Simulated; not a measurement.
**One shape, several levels: H2 (hydrogen)**

We compute a comparison of 6 runs (HF/3-21G, HF/def2-SVP, B3LYP/6-31G*, BLYP/def2-SVP, PBE0/def2-SVP, CCSD(T)/6-31G) of H2 (hydrogen). 

Program for the calculation: unnamed code.

9 further runs of the same task are left out: 1 that didn't finish, 8 set aside as unsound or not needed.

**What is known from experiment.**

H₂ is two protons held by a single σ bond made of one electron pair, and its light nuclei make zero-point motion and isotopic mass matter in almost every measured energy. Coulomb explosion imaging of a supersonic jet gives an equilibrium distance of 1.34 a.u., from a Morse fit to the measured potential [9]. This is unusually short against the accepted value of about 1.4 a.u. and is a poor test of a calculated bond length.

The strength of the bond has been measured very precisely in D₂. Laser spectroscopy of a supersonic beam gives an adiabatic ionization energy of 124745.39374 ± 0.00003 cm⁻¹ between rovibrational ground levels, and a thermochemical cycle then gives D₀ = 36748.36228 ± 0.00003 cm⁻¹ for the centroid of the N = 0 level [5]. The static well depth of D₂ is greater than D₀ by the zero-point energy, roughly 0.19 eV. The static adiabatic ionization energy lies above the measured one by roughly 0.09 eV, because the ion is more weakly bound and has less zero-point energy.

Rotation of H₂ appears in the Raman spectrum of para-enriched gas at about 3 bar and room temperature, with lines at 355 (J = 0→2), 586 (1→3), 812 (2→4) and 1032 cm⁻¹ (3→5) [6]. High in the ground-state well, the v = 11 levels of H₂ with J = 1, 3, 4 and 5 lie at 32937.7554 ± 0.0016, 33186.4791 ± 0.0016, 33380.1025 ± 0.0033 and 33615.5371 ± 0.0018 cm⁻¹ above v = 0, J = 0; they were extracted from two-photon EF–X transitions using known EF level energies [7]. They test the anharmonic part of the potential, not a harmonic frequency.

Electronic excitation weakens the bond. In VUV absorption of D₂, the B state has its v = 0 and v = 1 levels (J = 0) at 90633.47 and 91575.79 cm⁻¹ above the ground level, each ± 0.03 cm⁻¹ [4], a much smaller vibrational spacing than in the ground state. The C ¹Πᵤ⁻ level with v = 0, J = 1 lies at 99424.672 ± 0.006 cm⁻¹, an earlier laser value quoted in [4]. The Q(1) line of the D–X (0,0) band of D₂ is at 113162.66 ± 0.06 cm⁻¹ [8].

Electron energy loss shows broader envelopes. Fits averaged over beam energies of 14–25 keV put the main excitation peak at 12.67 ± 0.02 eV in H₂ and 12.80 ± 0.04 eV in D₂, for gas at about 30 K [2]. A fit with three excitation peaks at 18.6 keV, on gas with 96 % D₂, gives 11.793 ± 0.020, 12.730 ± 0.005 and 14.875 ± 0.011 eV [3]. The two D₂ values near 12.8 eV are not the same quantity: the first is the only excitation peak in its fit, the second is one of three.

The closed shell interacts only weakly with rare gases. At room temperature, the second virial coefficient of the deuteron shielding of dilute D₂, after subtraction of an estimated bulk susceptibility term, is −0.55 ± 0.20 in He, 0.27 ± 0.09 in Ne and −3.78 ± 0.62 ppm mL/mol in Ar [1]. The Ne value is a small difference of two large terms and is opposite in sign to the calculated −0.38 ppm mL/mol, so its sign is not secure.

Sources

[1] "Weak intermolecular interactions in gas-phase NMR" (2011, arXiv:1107.5261)
[2] "Electron scattering on hydrogen and deuterium molecules at 14-25 keV by the "Troitsk nu-mass" experiment" (2016, arXiv:1603.04243)
[3] "Precision measurement of the electron energy-loss function in tritium and deuterium gas for the KATRIN experiment" (2021, arXiv:2105.06930)
[4] "VUV Fourier-transform absorption study of the Lyman and Werner bands in D2" (2012, arXiv:1204.3024)
[5] "Improved Ionization and Dissociation Energies of the Deuterium Molecule" (2022, arXiv:2202.00532)
[6] "Reconversion of Parahydrogen Gas in Surfactant-Coated Glass NMR Tubes" (2023, doi:10.3390/molecules28052329)
[7] "Precision measurements and test of molecular theory in highly excited vibrational states of H2 (v = 11)" (2016, doi:10.1007/s00340-016-6570-1)
[8] "VUV Spectroscopic Study of the D^1\Pi State of Molecular Deuterium" (2013, arXiv:1301.0415)
[9] "Determination of the He-He, Ne-Ne, Ar-Ar, and H$_{2}$ interaction potential by wave function imaging" (2018, arXiv:1802.02787)

The runs below aren't set against these values.

## 1. The molecule

H2 has 2 atoms, charge 0, and is taken as a singlet. As SMILES, `[H][H]`. The shape is that of a PBE0-D4/def2-TZVP optimisation.

Bond lengths: H1–H2 0.746 Å.

## 2. Energy and gradient at HF/3-21G (run 1)

File input.yaml:

```yaml
crystal:
  periodic: [false, false, false]
  atoms:
    - {symbol: H, position_ang: [0.319300, -0.099200, 0.165500]}
    - {symbol: H, position_ang: [-0.319300, 0.099200, -0.165500]}
basis:
  gaussian: {orbitals: 3-21G.json}
hamiltonian: {xc: hf}
accuracy: high
output: {forces: true, orbitals: {seedname: orbitals}}
```

The basis set 3-21G is read from a file made from the Basis Set Exchange's data (not shown).

On the command line:

```sh
dft run input.yaml --threads 1 --pin off --max-ram 2610MiB --events-out events.jsonl --progress --plain --runs-dir runs
```

Output:

```text
Warning: RAYON_NUM_THREADS=1 ignored (pool sized by the plan → 1); use --threads N
Functional definition: HF
  name "HF"
  exchange = exact_x
  correlation = 0
42 factors; integrals over basis functions are off by at most 3.2e-8 eV
mean field evaluation 1: about -30.5246 eV, gradient 3.5e0 eV
mean field evaluation 2: about -30.5129 eV, gradient 3.4e0 eV
mean field evaluation 4: about -30.5549 eV, gradient 4.0e-4 eV
mean field evaluation 8: about -30.5548 eV, gradient 2.5e-9 eV
mean field -30.55477783 eV, -1.1228673743 hartree, gradient 3.6e-10 eV, S^2 0.000000; 0 other end points of the search recorded, 0 dependent functions left out
the calculation of the forces begins
reference -30.55477783 eV, -1.1228673743 hartree; 1, 1 occupied and 3, 3 virtual orbitals, 42 factors
Total energy: -30.55477783 eV, -1.1228673743 hartree
Atom 0 at     0.319300    -0.099200     0.165500 Å, force    -0.375890     0.116781    -0.194832 eV/Å
Atom 1 at    -0.319300     0.099200    -0.165500 Å, force     0.375890    -0.116781     0.194832 eV/Å
Dipole moment:    -0.000000     0.000000    -0.000000 e Å
```

It took 0.04 s on 1 thread of Arm Neoverse V2, shared host.

## 3. Energy and forces at HF/def2-SVP (run 2)

File in.yaml:

```yaml
crystal:
  periodic: [false, false, false]
  atoms:
    - symbol: H
      position_ang: [0.319300, -0.099200, 0.165500]
    - symbol: H
      position_ang: [-0.319300, 0.099200, -0.165500]
basis:
  gaussian:
    orbitals: def2-SVP
hamiltonian:
  xc: hf
accuracy: high
output: {forces: true, orbitals: {seedname: orbitals}}
```

On the command line:

```sh
dft run in.yaml --threads 1 --pin off --max-ram 2610MiB --events-out events.jsonl --progress --plain --runs-dir runs
```

Output:

```text
Warning: RAYON_NUM_THREADS=1 ignored (pool sized by the plan → 1); use --threads N
[... 4 set-up lines as earlier in the session ...]
132 factors; integrals over basis functions are off by at most 2.9e-9 eV
mean field evaluation 1: about -30.6488 eV, gradient 3.7e0 eV
mean field evaluation 2: about -30.6482 eV, gradient 3.7e0 eV
mean field evaluation 4: about -30.7197 eV, gradient 2.9e-2 eV
mean field evaluation 8: about -30.7197 eV, gradient 4.2e-7 eV
mean field -30.71969930 eV, -1.1289281266 hartree, gradient 1.9e-8 eV, S^2 0.000000; 0 other end points of the search recorded, 0 dependent functions left out
the calculation of the forces begins
reference -30.71969930 eV, -1.1289281266 hartree; 1, 1 occupied and 9, 9 virtual orbitals, 132 factors
Total energy: -30.71969930 eV, -1.1289281266 hartree
Atom 0 at     0.319300    -0.099200     0.165500 Å, force     0.026270    -0.008161     0.013616 eV/Å
Atom 1 at    -0.319300     0.099200    -0.165500 Å, force    -0.026270     0.008161    -0.013616 eV/Å
Dipole moment:    -0.000000     0.000000     0.000000 e Å
```

It took 0.04 s on 1 thread of Arm Neoverse V2, shared host.

Runs 3 to 5 aren't shown in full; the table further down has their settings and results.

## 4. Energy and forces at CCSD(T)/6-31G (run 6)

Edit input.yaml of step 2 so:

```diff
@@ -6,5 +6,6 @@
 basis:
-  gaussian: {orbitals: 3-21G.json}
-hamiltonian: {xc: hf}
+  gaussian: {orbitals: 6-31G}
+correlation: {method: ccsd_t, frozen_orbitals: {H: 0}}
 accuracy: high
+scf: {omitted_lower_state_checks: [cluster_reference, increment]}
 output: {forces: true, orbitals: {seedname: orbitals}}
```

On the command line:

```sh
dft run input.yaml --threads 1 --pin off --max-ram 2610MiB --events-out events.jsonl --progress --plain --runs-dir runs
```

Output (excerpt; [...] marks lines left out):

```text
Warning: RAYON_NUM_THREADS=1 ignored (pool sized by the plan → 1); use --threads N
[... 2 set-up lines as earlier in the session ...]
[...]
74 factors; integrals over basis functions are off by at most 1.1e-8 eV
[...]
mean field -30.65748600 eV, -1.1266418303 hartree, gradient 2.4e-9 eV, S^2 0.000000; 0 other end points of the search recorded, 0 dependent functions left out
reference -30.65748600 eV, -1.1266418303 hartree; 1, 1 occupied and 3, 3 virtual orbitals, 74 factors
second order -0.47478233 eV of doubles, -0.00000000 eV of singles
cycle   1  -0.61418034 eV  change   -1.4e-1 eV  update   2.7e-2
[...]
cycle  21  -0.68180886 eV  change  -3.3e-16 eV  update  1.5e-14
perturbative correction 0.00000000 eV, 0.0000000000 hartree
[...]
Total energy: -31.33929487 eV, -1.1516978439 hartree
Atom 0 at     0.319300    -0.099200     0.165500 Å, force     0.001609    -0.000500     0.000834 eV/Å
Atom 1 at    -0.319300     0.099200    -0.165500 Å, force    -0.001609     0.000500    -0.000834 eV/Å
Dipole moment:     0.000000    -0.000000     0.000000 e Å
Checks for a lower state left out: cluster_reference, increment
```

It took 0.08 s on 1 thread of Arm Neoverse V2, shared host.

## 5. All runs side by side

| run | level | frozen core orbitals | energy (Eh) | dipole moment (D) | HOMO energy (eV) | LUMO energy (eV) | wall time |
| --- | --- | --- | --- | --- | --- | --- | --- |
| 1 | HF/3-21G | – | -1.122867 | 0.00 | -16.08 | 7.14 | 0.04 s |
| 2 | HF/def2-SVP | – | -1.128928 | 0.00 | -16.07 | 5.34 | 0.04 s |
| 3 | B3LYP/6-31G* (spherical functions) | – | -1.175475 | 0.00 | -11.79 | 2.70 | 0.14 s |
| 4 | BLYP/def2-SVP | – | -1.162101 | 0.00 | -10.20 | 1.43 | 0.16 s |
| 5 | PBE0/def2-SVP | – | -1.163616 | 0.00 | -11.88 | 2.42 | 0.14 s |
| 6 | CCSD(T)/6-31G | 0 | -1.151698 | 0.00 | -16.16 | 6.44 | 0.08 s |

## 6. Summary of results

```
                                    quantity        value
                         run 6: total energy  -1.15170 Eh
   run 6: dipole moment (correlated density)       0.00 D
  run 6: HOMO energy (Hartree–Fock orbitals)    -16.16 eV
  run 6: LUMO energy (Hartree–Fock orbitals)      6.44 eV
run 6: HOMO–LUMO gap (Hartree–Fock orbitals)     22.61 eV
                   run 6: correlation energy    -25.1 mEh
                       run 6: (T) correction     0.00 mEh
                        run 6: T1 diagnostic        0.004
             run 6: largest force on an atom   0.002 eV/Å
```

Over runs 1, 2, 3, 4, 5 the HOMO–LUMO gap runs from 11.63 eV (BLYP/def2-SVP) to 23.21 eV (HF/3-21G). The two ends differ in method and basis. Totals of different functionals can't be ranked against each other. All runs together took 0.6 s, the longest 0.16 s.
